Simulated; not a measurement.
# C2H6ClMoNO: single points with varied inputs

How do the results and run time of C2H6ClMoNO respond when the settings are drawn wide?

Computed with an electronic-structure code, Gaussian basis. Level: the settings change from run to run.

### 1 The relaxed structure

The geometry comes from an earlier relaxation with PBE0-D4 in a triple-zeta def2 set; it is a stationary point, not always the lowest conformer. Mo takes a core potential in def2 sets; no spin-orbit term is included.

12 atoms, charge 0, spin multiplicity 1.

Atoms are counted from 1 here; the program's logs count them from 0.

Bond lengths: C1–N2 1.417 Å, C1–H7 1.095 Å, C1–H8 1.095 Å, C1–H9 1.096 Å, N2–Mo3 1.717 Å, Mo3–C4 2.102 Å, Mo3–O5 1.674 Å, Mo3–Cl6 2.278 Å, C4–H10 1.094 Å, C4–H11 1.094 Å, C4–H12 1.091 Å. Angles: N2–C1–H7 110.2°, N2–C1–H8 109.5°, N2–C1–H9 111.4°, H7–C1–H8 107.9°, H7–C1–H9 109.1°, H8–C1–H9 108.7°, C1–N2–Mo3 151.7°, N2–Mo3–C4 103.2°, N2–Mo3–O5 107.7°, N2–Mo3–Cl6 111.0°, C4–Mo3–O5 106.8°, C4–Mo3–Cl6 112.3°, O5–Mo3–Cl6 115.0°, Mo3–C4–H10 108.3°, Mo3–C4–H11 108.0°, Mo3–C4–H12 112.4°, H10–C4–H11 109.9°, H10–C4–H12 109.3° and more.

As a file:

```
atom    x (Å)    y (Å)    z (Å)
  C1  -1.3167  -1.8032  -0.1150
  N2  -0.6338  -0.6425   0.3269
 Mo3  -0.2341   1.0215   0.1867
  C4   1.8482   0.9934  -0.1016
  O5  -0.9127   1.5904  -1.2336
 Cl6  -0.8326   2.1642   2.0637
  H7  -2.0520  -2.1160   0.6332
  H8  -0.6003  -2.6211  -0.2442
  H9  -1.8275  -1.6287  -1.0690
 H10   2.1888   2.0225  -0.2519
 H11   2.3087   0.5767   0.7992
 H12   2.1410   0.3876  -0.9602
```

### 2 PBE0/def2-SVPD

Set apart from the defaults: atoms shaken by 0.15 Å, D3(BJ) with three-body dispersion, relativity set to scalar, the search for lower states set to light.

File in.yaml:

```yaml
crystal:
  periodic: [false, false, false]
  atoms:
    - {symbol: C, position_ang: [-1.118133, -1.815469, -0.099073]}
    - {symbol: N, position_ang: [-0.723644, -0.566053, -0.015000]}
    - {symbol: Mo, position_ang: [-0.062782, 0.944041, 0.112089]}
    - {symbol: C, position_ang: [1.564781, 1.021321, -0.139553]}
    - {symbol: O, position_ang: [-1.053547, 1.667550, -1.292920]}
    - {symbol: Cl, position_ang: [-0.730328, 1.966800, 2.095241]}
    - {symbol: H, position_ang: [-2.119302, -2.363376, 0.705500]}
    - {symbol: H, position_ang: [-0.537199, -2.588533, -0.294061]}
    - {symbol: H, position_ang: [-1.895538, -1.612852, -0.886874]}
    - {symbol: H, position_ang: [2.128365, 2.078459, -0.320029]}
    - {symbol: H, position_ang: [2.161912, 0.731798, 0.915625]}
    - {symbol: H, position_ang: [2.039530, 0.558262, -0.899173]}
basis:
  gaussian: {orbitals: def2-SVPD}
hamiltonian: {xc: {name: PBE0}, dispersion: d3bjatm, pseudopotentials: {relativity: scalar}}
scf: {lower_state_search: light}
```

Started as:

```console
$ dft run in.yaml --threads 4 --pin off --events-out ev --progress --plain --max-ram 11315MiB
```

Output:

```text
Functional definition: PBE0
  name "PBE0"
  cite "Adamo & Barone, J. Chem. Phys. 110, 6158 (1999) doi:10.1063/1.478522"
  cite "Perdew, Burke & Ernzerhof, Phys. Rev. Lett. 77, 3865 (1996) doi:10.1103/PhysRevLett.77.3865"
  parent pbe
  parameter a = 0.25
  parameter kappa = 0.804
  parameter beta = 0.06672455060314922
  exchange = (1 - a)*pbe_x(kappa = kappa, mu = beta*pi^2/3) + a*exact_x
  correlation = pbe_c(beta = beta)
1710 factors; their error is unknown
mean field evaluation 1: about -20082.6035 eV, gradient 9.5e1 eV
mean field evaluation 2: about -19860.7653 eV, gradient 2.8e2 eV
mean field evaluation 4: about -20100.4303 eV, gradient 2.1e1 eV
mean field evaluation 8: about -20101.3910 eV, gradient 2.6e0 eV
mean field evaluation 16: about -20101.5043 eV, gradient 5.4e-3 eV
mean field -20101.50432045 eV, -738.7166584876 hartree, gradient 3.6e-5 eV, S^2 0.000000; 0 other end points of the search recorded, 0 dependent functions left out
reference -20101.50436491 eV, -738.7166601216 hartree; 32, 32 occupied and 160, 160 virtual orbitals, 1710 factors
Total energy: -20101.81486083 eV, -738.7280706359 hartree
Relativity: scalar
```

It took 3.8 s on 4 threads of Arm Neoverse V2, shared host; peak memory 0.49 GiB.

### 3 revPBE0/def2-TZVPD

This run has unrestricted orbitals.

File in.yaml:

```yaml
crystal:
  periodic: [false, false, false]
  atoms:
    - {symbol: C, position_ang: [-1.316702, -1.803152, -0.115050]}
    - {symbol: N, position_ang: [-0.633796, -0.642456, 0.326893]}
    - {symbol: Mo, position_ang: [-0.234068, 1.021532, 0.186663]}
    - {symbol: C, position_ang: [1.848247, 0.993400, -0.101606]}
    - {symbol: O, position_ang: [-0.912703, 1.590439, -1.233601]}
    - {symbol: Cl, position_ang: [-0.832581, 2.164205, 2.063714]}
    - {symbol: H, position_ang: [-2.052012, -2.116016, 0.633158]}
    - {symbol: H, position_ang: [-0.600323, -2.621121, -0.244220]}
    - {symbol: H, position_ang: [-1.827542, -1.628738, -1.068972]}
    - {symbol: H, position_ang: [2.188834, 2.022525, -0.251925]}
    - {symbol: H, position_ang: [2.308664, 0.576652, 0.799176]}
    - {symbol: H, position_ang: [2.140982, 0.387630, -0.960229]}
basis:
  gaussian: {orbitals: def2-TZVPD}
magnetization: {spin_polarized: true, initial_magnetization: 0}
hamiltonian: {xc: {name: revPBE0}}
output: {forces: true}
```

Launched as before.

Output:

```text
Functional definition: revPBE0
  name "revPBE0"
  cite "Zhang & Yang, Phys. Rev. Lett. 80, 890 (1998) doi:10.1103/PhysRevLett.80.890"
  cite "Adamo & Barone, J. Chem. Phys. 110, 6158 (1999) doi:10.1063/1.478522"
  cite "Perdew, Burke & Ernzerhof, Phys. Rev. Lett. 77, 3865 (1996) doi:10.1103/PhysRevLett.77.3865"
  parameter a = 0.25
  parameter kappa = 1.245
  parameter beta = 0.06672455060314922
  exchange = (1 - a)*pbe_x(kappa = kappa, mu = beta*pi^2/3) + a*exact_x
  correlation = pbe_c(beta = beta)
1703 factors; their error is unknown
mean field evaluation 1: about -20069.2514 eV, gradient 7.2e1 eV
mean field evaluation 2: about -19892.1180 eV, gradient 2.2e2 eV
mean field evaluation 4: about -20086.9537 eV, gradient 2.4e1 eV
mean field evaluation 8: about -20089.1184 eV, gradient 2.3e-1 eV
mean field evaluation 16: about -20089.2073 eV, gradient 3.3e-3 eV
mean field -20089.20725849 eV, -738.2647497959 hartree, gradient 4.6e-6 eV, S^2 0.000000; 0 other end points of the search recorded, 0 dependent functions left out
the calculation of the forces begins
reference -20089.20732795 eV, -738.2647523482 hartree; 32, 32 occupied and 259, 259 virtual orbitals, 1703 factors
Total energy: -20089.20732795 eV, -738.2647523482 hartree
Atom 0 at    -1.316702    -1.803152    -0.115050 Å, force    -0.074454    -0.137951    -0.045949 eV/Å
Atom 1 at    -0.633796    -0.642456     0.326893 Å, force     0.036481    -0.008738     0.059520 eV/Å
Atom 2 at    -0.234068     1.021532     0.186663 Å, force     0.024845     0.037028     0.018009 eV/Å
Atom 3 at     1.848247     0.993400    -0.101606 Å, force     0.102375    -0.007052    -0.013309 eV/Å
Atom 4 at    -0.912703     1.590439    -1.233601 Å, force    -0.077309     0.065835    -0.151670 eV/Å
Atom 5 at    -0.832581     2.164205     2.063714 Å, force    -0.051355     0.094558     0.150808 eV/Å
Atom 6 at    -2.052012    -2.116016     0.633158 Å, force    -0.019635    -0.015594     0.011837 eV/Å
Atom 7 at    -0.600323    -2.621121    -0.244220 Å, force     0.007133    -0.025776    -0.004629 eV/Å
Atom 8 at    -1.827542    -1.628738    -1.068972 Å, force    -0.014513    -0.011520    -0.016675 eV/Å
Atom 9 at     2.188834     2.022525    -0.251925 Å, force     0.021058     0.022923    -0.003804 eV/Å
Atom 10 at     2.308664     0.576652     0.799176 Å, force     0.025463    -0.004366     0.016518 eV/Å
Atom 11 at     2.140982     0.387630    -0.960229 Å, force     0.019910    -0.009346    -0.020656 eV/Å
Dipole moment:     0.195227    -0.551535    -0.042832 e Å
```

Run time: 14 s. Hardware: 4 threads of Arm Neoverse V2, shared host; peak memory 1.3 GiB.

Largest force 0.185 eV/Å, dipole 2.82 D, ⟨S²⟩ 0.000.

### 4 rPW86-PBE/STO-3G

Options: relativity set to scalar.

in.yaml, as its differences from that of step 3:

```diff
@@ -16,5 +16,4 @@
 basis:
-  gaussian: {orbitals: def2-TZVPD}
-magnetization: {spin_polarized: true, initial_magnetization: 0}
-hamiltonian: {xc: {name: revPBE0}}
+  gaussian: {orbitals: STO-3G}
+hamiltonian: {xc: {name: rPW86-PBE}, pseudopotentials: {relativity: scalar}}
 output: {forces: true}
```

Same command.

Output:

```text
Functional definition: rPW86-PBE
  name "rPW86-PBE"
  cite "Murray, Lee & Langreth, J. Chem. Theory Comput. 5, 2754 (2009) doi:10.1021/ct900365q"
  cite "Perdew, Burke & Ernzerhof, Phys. Rev. Lett. 77, 3865 (1996) doi:10.1103/PhysRevLett.77.3865"
  parent pbe
  exchange = rpw86_x
  correlation = pbe_c
800 factors; integrals over basis functions are off by at most 3.8e-4 eV
mean field evaluation 1: about -126657.7275 eV, gradient 6.3e1 eV
mean field evaluation 2: about -126457.9499 eV, gradient 2.5e2 eV
mean field evaluation 4: about -126665.6172 eV, gradient 3.0e1 eV
mean field evaluation 8: about -126668.1930 eV, gradient 5.8e-1 eV
mean field evaluation 16: about -126668.0485 eV, gradient 3.2e-3 eV
mean field -126668.04847413 eV, -4654.9649227372 hartree, gradient 8.7e-5 eV, S^2 0.000000; 0 other end points of the search recorded, 0 dependent functions left out
the calculation of the forces begins
reference -126668.04855951 eV, -4654.9649258748 hartree; 46, 46 occupied and 16, 16 virtual orbitals, 800 factors
Total energy: -126668.04855951 eV, -4654.9649258748 hartree
Relativity: scalar
Atom 0 at    -1.316702    -1.803152    -0.115050 Å, force    -0.891741    -1.519728    -0.628807 eV/Å
Atom 1 at    -0.633796    -0.642456     0.326893 Å, force     1.413050     2.774820     0.924638 eV/Å
Atom 2 at    -0.234068     1.021532     0.186663 Å, force    -0.066586    -0.065573    -0.048354 eV/Å
Atom 3 at     1.848247     0.993400    -0.101606 Å, force    -0.780724     0.099734     0.104759 eV/Å
Atom 4 at    -0.912703     1.590439    -1.233601 Å, force     0.062922    -0.160337     0.440187 eV/Å
Atom 5 at    -0.832581     2.164205     2.063714 Å, force    -0.021538    -0.039717    -0.247462 eV/Å
Atom 6 at    -2.052012    -2.116016     0.633158 Å, force    -0.634409    -0.326705     0.480545 eV/Å
Atom 7 at    -0.600323    -2.621121    -0.244220 Å, force     0.446815    -0.699258    -0.167478 eV/Å
Atom 8 at    -1.827542    -1.628738    -1.068972 Å, force    -0.472133    -0.071670    -0.720973 eV/Å
Atom 9 at     2.188834     2.022525    -0.251925 Å, force     0.353017     0.410392    -0.064986 eV/Å
Atom 10 at     2.308664     0.576652     0.799176 Å, force     0.340233    -0.134457     0.348493 eV/Å
Atom 11 at     2.140982     0.387630    -0.960229 Å, force     0.251093    -0.267501    -0.420562 eV/Å
Dipole moment:     0.032415    -0.435164    -0.367506 e Å
```

Run time: 2.7 s. Hardware: 4 threads of Arm Neoverse V2, shared host.

Largest force 3.248 eV/Å, dipole 2.74 D.

### 5 PBEsol/ANO-RCC-VTZP

Set apart from the defaults: atoms shaken by 0.15 Å, D3(BJ) with three-body dispersion, relativity set to none.

File in.yaml:

```yaml
crystal:
  periodic: [false, false, false]
  atoms:
    - {symbol: C, position_ang: [-1.226576, -1.970193, -0.351108]}
    - {symbol: N, position_ang: [-0.691242, -0.436693, 0.393490]}
    - {symbol: Mo, position_ang: [-0.342366, 1.082814, 0.242227]}
    - {symbol: C, position_ang: [1.677691, 0.950255, 0.068566]}
    - {symbol: O, position_ang: [-0.740634, 1.591385, -1.196290]}
    - {symbol: Cl, position_ang: [-0.850950, 1.895295, 2.147075]}
    - {symbol: H, position_ang: [-2.310133, -1.820879, 0.564509]}
    - {symbol: H, position_ang: [-0.732093, -2.654714, -0.376795]}
    - {symbol: H, position_ang: [-1.925269, -1.495499, -0.828716]}
    - {symbol: H, position_ang: [2.195022, 1.978215, -0.442235]}
    - {symbol: H, position_ang: [2.356186, 0.740843, 0.785470]}
    - {symbol: H, position_ang: [2.242485, 0.118998, -0.802282]}
basis:
  gaussian: {orbitals: ANO-RCC-VTZP}
hamiltonian: {xc: {name: PBEsol}, dispersion: d3bjatm, pseudopotentials: {relativity: none}}
output: {forces: true}
```

The command is unchanged.

Output:

```text
Functional definition: PBEsol
  name "PBEsol"
  cite "Perdew et al., Phys. Rev. Lett. 100, 136406 (2008) doi:10.1103/PhysRevLett.100.136406"
  cite "Perdew, Burke & Ernzerhof, Phys. Rev. Lett. 77, 3865 (1996) doi:10.1103/PhysRevLett.77.3865"
  parent pbesol
  exchange = pbesol_x
  correlation = pbesol_c
2145 factors; their error is unknown
mean field evaluation 1: about -124643.3091 eV, gradient 1.1e2 eV
mean field evaluation 2: about -124417.3733 eV, gradient 2.9e2 eV
mean field evaluation 4: about -124661.1435 eV, gradient 7.0e1 eV
mean field evaluation 8: about -124669.5460 eV, gradient 5.7e0 eV
mean field evaluation 16: about -124669.5722 eV, gradient 3.2e-2 eV
mean field -124669.57215540 eV, -4581.5222726398 hartree, gradient 4.1e-5 eV, S^2 0.000000; 0 other end points of the search recorded, 0 dependent functions left out
the calculation of the forces begins
reference -124669.57225110 eV, -4581.5222761566 hartree; 46, 46 occupied and 260, 260 virtual orbitals, 2145 factors
WARN: the results are in doubt because the basis set is contracted for relativity, which is off
Total energy: -124669.73053116 eV, -4581.5280928416 hartree
Atom 0 at    -1.226576    -1.970193    -0.351108 Å, force   -10.450560    17.499721     8.778011 eV/Å
Atom 1 at    -0.691242    -0.436693     0.393490 Å, force     1.328634     2.859075    -2.930367 eV/Å
Atom 2 at    -0.342366     1.082814     0.242227 Å, force     1.888437   -10.772899     3.806229 eV/Å
Atom 3 at     1.677691     0.950255     0.068566 Å, force     2.514365     0.783020    -6.369215 eV/Å
Atom 4 at    -0.740634     1.591385    -1.196290 Å, force    -2.611049     2.279549    -6.193619 eV/Å
Atom 5 at    -0.850950     1.895295     2.147075 Å, force    -1.135521     1.808317     3.157230 eV/Å
Atom 6 at    -2.310133    -1.820879     0.564509 Å, force     3.165658    -1.724934    -1.349178 eV/Å
Atom 7 at    -0.732093    -2.654714    -0.376795 Å, force    10.476072   -14.012830    -0.396913 eV/Å
Atom 8 at    -1.925269    -1.495499    -0.828716 Å, force    -2.961518     2.115437    -5.174659 eV/Å
Atom 9 at     2.195022     1.978215    -0.442235 Å, force    -1.730845    -1.975507     1.315570 eV/Å
Atom 10 at     2.356186     0.740843     0.785470 Å, force     1.807500    -0.832874     3.374825 eV/Å
Atom 11 at     2.242485     0.118998    -0.802282 Å, force    -2.291173     1.973925     1.982086 eV/Å
Dipole moment:    -0.069233    -0.593668    -0.133606 e Å
In doubt: the basis set is contracted for relativity, which is off
```

Run time: 12 s. Hardware: 4 threads of Arm Neoverse V2, shared host; peak memory 0.83 GiB.

Largest force 22.193 eV/Å, dipole 2.94 D. The log holds a warning on this run.

### 6 wB97X/def2-SVPD

Set apart from the defaults: charge +1, multiplicity 2.

File in.yaml:

```yaml
crystal:
  periodic: [false, false, false]
  atoms:
    - {symbol: C, position_ang: [-1.316702, -1.803152, -0.115050]}
    - {symbol: N, position_ang: [-0.633796, -0.642456, 0.326893]}
    - {symbol: Mo, position_ang: [-0.234068, 1.021532, 0.186663]}
    - {symbol: C, position_ang: [1.848247, 0.993400, -0.101606]}
    - {symbol: O, position_ang: [-0.912703, 1.590439, -1.233601]}
    - {symbol: Cl, position_ang: [-0.832581, 2.164205, 2.063714]}
    - {symbol: H, position_ang: [-2.052012, -2.116016, 0.633158]}
    - {symbol: H, position_ang: [-0.600323, -2.621121, -0.244220]}
    - {symbol: H, position_ang: [-1.827542, -1.628738, -1.068972]}
    - {symbol: H, position_ang: [2.188834, 2.022525, -0.251925]}
    - {symbol: H, position_ang: [2.308664, 0.576652, 0.799176]}
    - {symbol: H, position_ang: [2.140982, 0.387630, -0.960229]}
basis:
  gaussian: {orbitals: def2-SVPD}
total_charge: 1
magnetization: {spin_polarized: true, initial_magnetization: 1}
hamiltonian: {xc: {name: wB97X}}
```

Same command.

Output:

```text
Functional definition: wB97X
  name "wB97X"
  cite "Chai & Head-Gordon, J. Chem. Phys. 128, 084106 (2008) doi:10.1063/1.2834918"
  cite "Becke, J. Chem. Phys. 107, 8554 (1997) doi:10.1063/1.475007"
  parameter omega = 0.3/bohr
  parameter cx = 0.157706
  parameter cx1 = 0.726479
  parameter cx2 = 1.04760
  parameter cx3 = -5.70635
  parameter cx4 = 13.2794
  parameter css1 = -4.33879
  parameter css2 = 18.2308
  parameter css3 = -31.7430
  parameter css4 = 17.2901
  parameter cos1 = 2.37031
  parameter cos2 = -11.3995
  parameter cos3 = 6.58405
  parameter cos4 = -3.78132
  # The coefficients of nought are those of the uniform gas.
  exchange = spin_sum(e_x_unif_sr(omega)*poly(b97_u_x, 1 - cx, cx1, cx2, cx3, cx4)) + cx*exact_x_sr(omega)
      + exact_x_lr(omega)
  correlation = spin_sum(e_c_pw_same_spin*poly(b97_u_same, 1, css1, css2, css3, css4))
      + integral(e_c_pw_opposite_spin*poly(b97_u_opposite, 1, cos1, cos2, cos3, cos4))
1679 factors; their error is unknown
609 factors; integrals over basis functions are off by at most 2.1e-5 eV
mean field evaluation 1: about -20054.4764 eV, gradient 6.3e1 eV
mean field evaluation 2: about -19964.0666 eV, gradient 1.7e2 eV
mean field evaluation 4: about -20069.9392 eV, gradient 1.2e1 eV
mean field evaluation 8: about -20070.6195 eV, gradient 5.2e-1 eV
mean field evaluation 16: about -20070.7157 eV, gradient 1.9e-1 eV
mean field evaluation 32: about -20070.7181 eV, gradient 2.7e-4 eV
mean field -20070.71806571 eV, -737.5852844937 hartree, gradient 2.7e-5 eV, S^2 0.779114; 2 other end points of the search recorded, 0 dependent functions left out
reference -20070.71801515 eV, -737.5852826356 hartree; 32, 31 occupied and 160, 161 virtual orbitals, 1679 factors
Total energy: -20070.71801515 eV, -737.5852826356 hartree
```

Run time: 50 s. Hardware: 4 threads of Arm Neoverse V2, shared host; peak memory 1.6 GiB.

⟨S²⟩ 0.779.

### 7 wB97X-V/x2c-TZVPPall

Set apart from the defaults: multiplicity 3, restricted open-shell orbitals.

in.yaml, as its differences from that of step 6:

```diff
@@ -16,5 +16,5 @@
 basis:
-  gaussian: {orbitals: def2-SVPD}
-total_charge: 1
-magnetization: {spin_polarized: true, initial_magnetization: 1}
-hamiltonian: {xc: {name: wB97X}}
+  gaussian: {orbitals: x2c-TZVPPall}
+magnetization: {spin_polarized: false, initial_magnetization: 2}
+hamiltonian: {xc: {name: wB97X-V}}
+output: {forces: true}
```

Same command.

Output:

```text
Functional definition: wB97X-V
  name "wB97X-V"
  cite "Mardirossian & Head-Gordon, Phys. Chem. Chem. Phys. 16, 9904 (2014) doi:10.1039/C3CP54374A"
  cite "Becke, J. Chem. Phys. 107, 8554 (1997) doi:10.1063/1.475007"
  cite "Vydrov & Van Voorhis, J. Chem. Phys. 133, 244103 (2010) doi:10.1063/1.3521275"
  parameter omega = 0.3/bohr
  parameter cx = 0.167
  parameter cx1 = 0.603
  parameter cx2 = 1.194
  parameter css0 = 0.556
  parameter css1 = -0.257
  parameter cos0 = 1.219
  parameter cos1 = -1.850
  parameter b = 6.0
  parameter c = 0.01
  exchange = spin_sum(e_x_unif_sr(omega)*poly(b97_u_x, 1 - cx, cx1, cx2)) + cx*exact_x_sr(omega) + exact_x_lr(omega)
  correlation = spin_sum(e_c_pw_same_spin*poly(b97_u_same, css0, css1))
      + integral(e_c_pw_opposite_spin*poly(b97_u_opposite, cos0, cos1)) + vv10(b, c)
1921 factors; their error is unknown
379 factors; integrals over basis functions are off by at most 1.1e-5 eV
mean field evaluation 1: about -128419.7935 eV, gradient 7.2e1 eV
mean field evaluation 2: about -128382.0485 eV, gradient 1.6e2 eV
mean field evaluation 4: about -128429.7524 eV, gradient 1.1e1 eV
mean field evaluation 8: about -128430.1408 eV, gradient 4.9e-1 eV
mean field evaluation 16: about -128430.2874 eV, gradient 9.2e-2 eV
mean field evaluation 32: about -128430.2877 eV, gradient 2.8e-4 eV
mean field evaluation 64: about -128430.1798 eV, gradient 1.7e0 eV
mean field -128430.28771434 eV, -4719.7260203265 hartree, gradient 3.5e-6 eV, S^2 2.000000; 6 other end points of the search recorded, 0 dependent functions left out
the calculation of the forces begins
reference -128430.28771126 eV, -4719.7260202130 hartree; 47, 45 occupied and 282, 284 virtual orbitals, 1921 factors
Total energy: -128430.28771126 eV, -4719.7260202130 hartree
Relativity: scalar
Atom 0 at    -1.316702    -1.803152    -0.115050 Å, force     0.560166    -0.549230     0.881313 eV/Å
Atom 1 at    -0.633796    -0.642456     0.326893 Å, force    -1.615256    -6.487005     0.100300 eV/Å
Atom 2 at    -0.234068     1.021532     0.186663 Å, force     0.555272     5.751541    -1.009664 eV/Å
Atom 3 at     1.848247     0.993400    -0.101606 Å, force     0.107528    -0.041950     0.097742 eV/Å
Atom 4 at    -0.912703     1.590439    -1.233601 Å, force     0.241698     0.542878    -0.276999 eV/Å
Atom 5 at    -0.832581     2.164205     2.063714 Å, force     0.117373     0.342868     0.508138 eV/Å
Atom 6 at    -2.052012    -2.116016     0.633158 Å, force    -0.187473     0.114444    -0.091463 eV/Å
Atom 7 at    -0.600323    -2.621121    -0.244220 Å, force    -0.036895    -0.033254    -0.197012 eV/Å
Atom 8 at    -1.827542    -1.628738    -1.068972 Å, force    -0.002554     0.283866    -0.019821 eV/Å
Atom 9 at     2.188834     2.022525    -0.251925 Å, force     0.067555    -0.012373     0.075655 eV/Å
Atom 10 at     2.308664     0.576652     0.799176 Å, force     0.141565     0.105778    -0.000179 eV/Å
Atom 11 at     2.140982     0.387630    -0.960229 Å, force     0.051023    -0.017563    -0.068010 eV/Å
Dipole moment:    -0.021831    -1.012680    -0.113835 e Å
```

It took 2.7 min on 4 threads of Arm Neoverse V2, shared host; peak memory 3.2 GiB.

Largest force 6.686 eV/Å, dipole 4.90 D.

### 8 All runs side by side

```
               level  charge  multiplicity  geometry  functions  energy (eV)     time
      PBE0/def2-SVPD       0             1    shaken        192   -20101.815    3.8 s
  revPBE0/def2-TZVPD       0             1   relaxed        291   -20089.207     14 s
    rPW86-PBE/STO-3G       0             1   relaxed         62  -126668.049    2.7 s
 PBEsol/ANO-RCC-VTZP       0             1    shaken        306  -124669.731     12 s
     wB97X/def2-SVPD       1             2   relaxed        192   -20070.718     50 s
wB97X-V/x2c-TZVPPall       0             3   relaxed        329  -128430.288  2.7 min
```

### 9 Results

| quantity | value |
| --- | --- |
| runs | 6 |
| quickest | rPW86-PBE/STO-3G, 2.7 s |
| slowest | wB97X-V/x2c-TZVPPall, 2.7 min |
| spread of total energies, same state and geometry | 106578.8 eV |
| dipole, same state and geometry | 2.74 to 2.82 D |

In words: Run time spans a factor of 60, from rPW86-PBE/STO-3G to wB97X-V/x2c-TZVPPall. The jobs differ in tasks and options as well as level. Some of these runs are scalar-relativistic and others not, which shifts the totals of all-electron atoms past neon by several eV an atom and more; core potentials, where a basis has them, take the core out of the total altogether. At the PBE0-D4/def2-TZVP geometry and in the same state, the sound runs without point charges leave forces up to 3.25 eV/Å (rPW86-PBE/STO-3G), against 22.2 eV/Å where the atoms were moved.
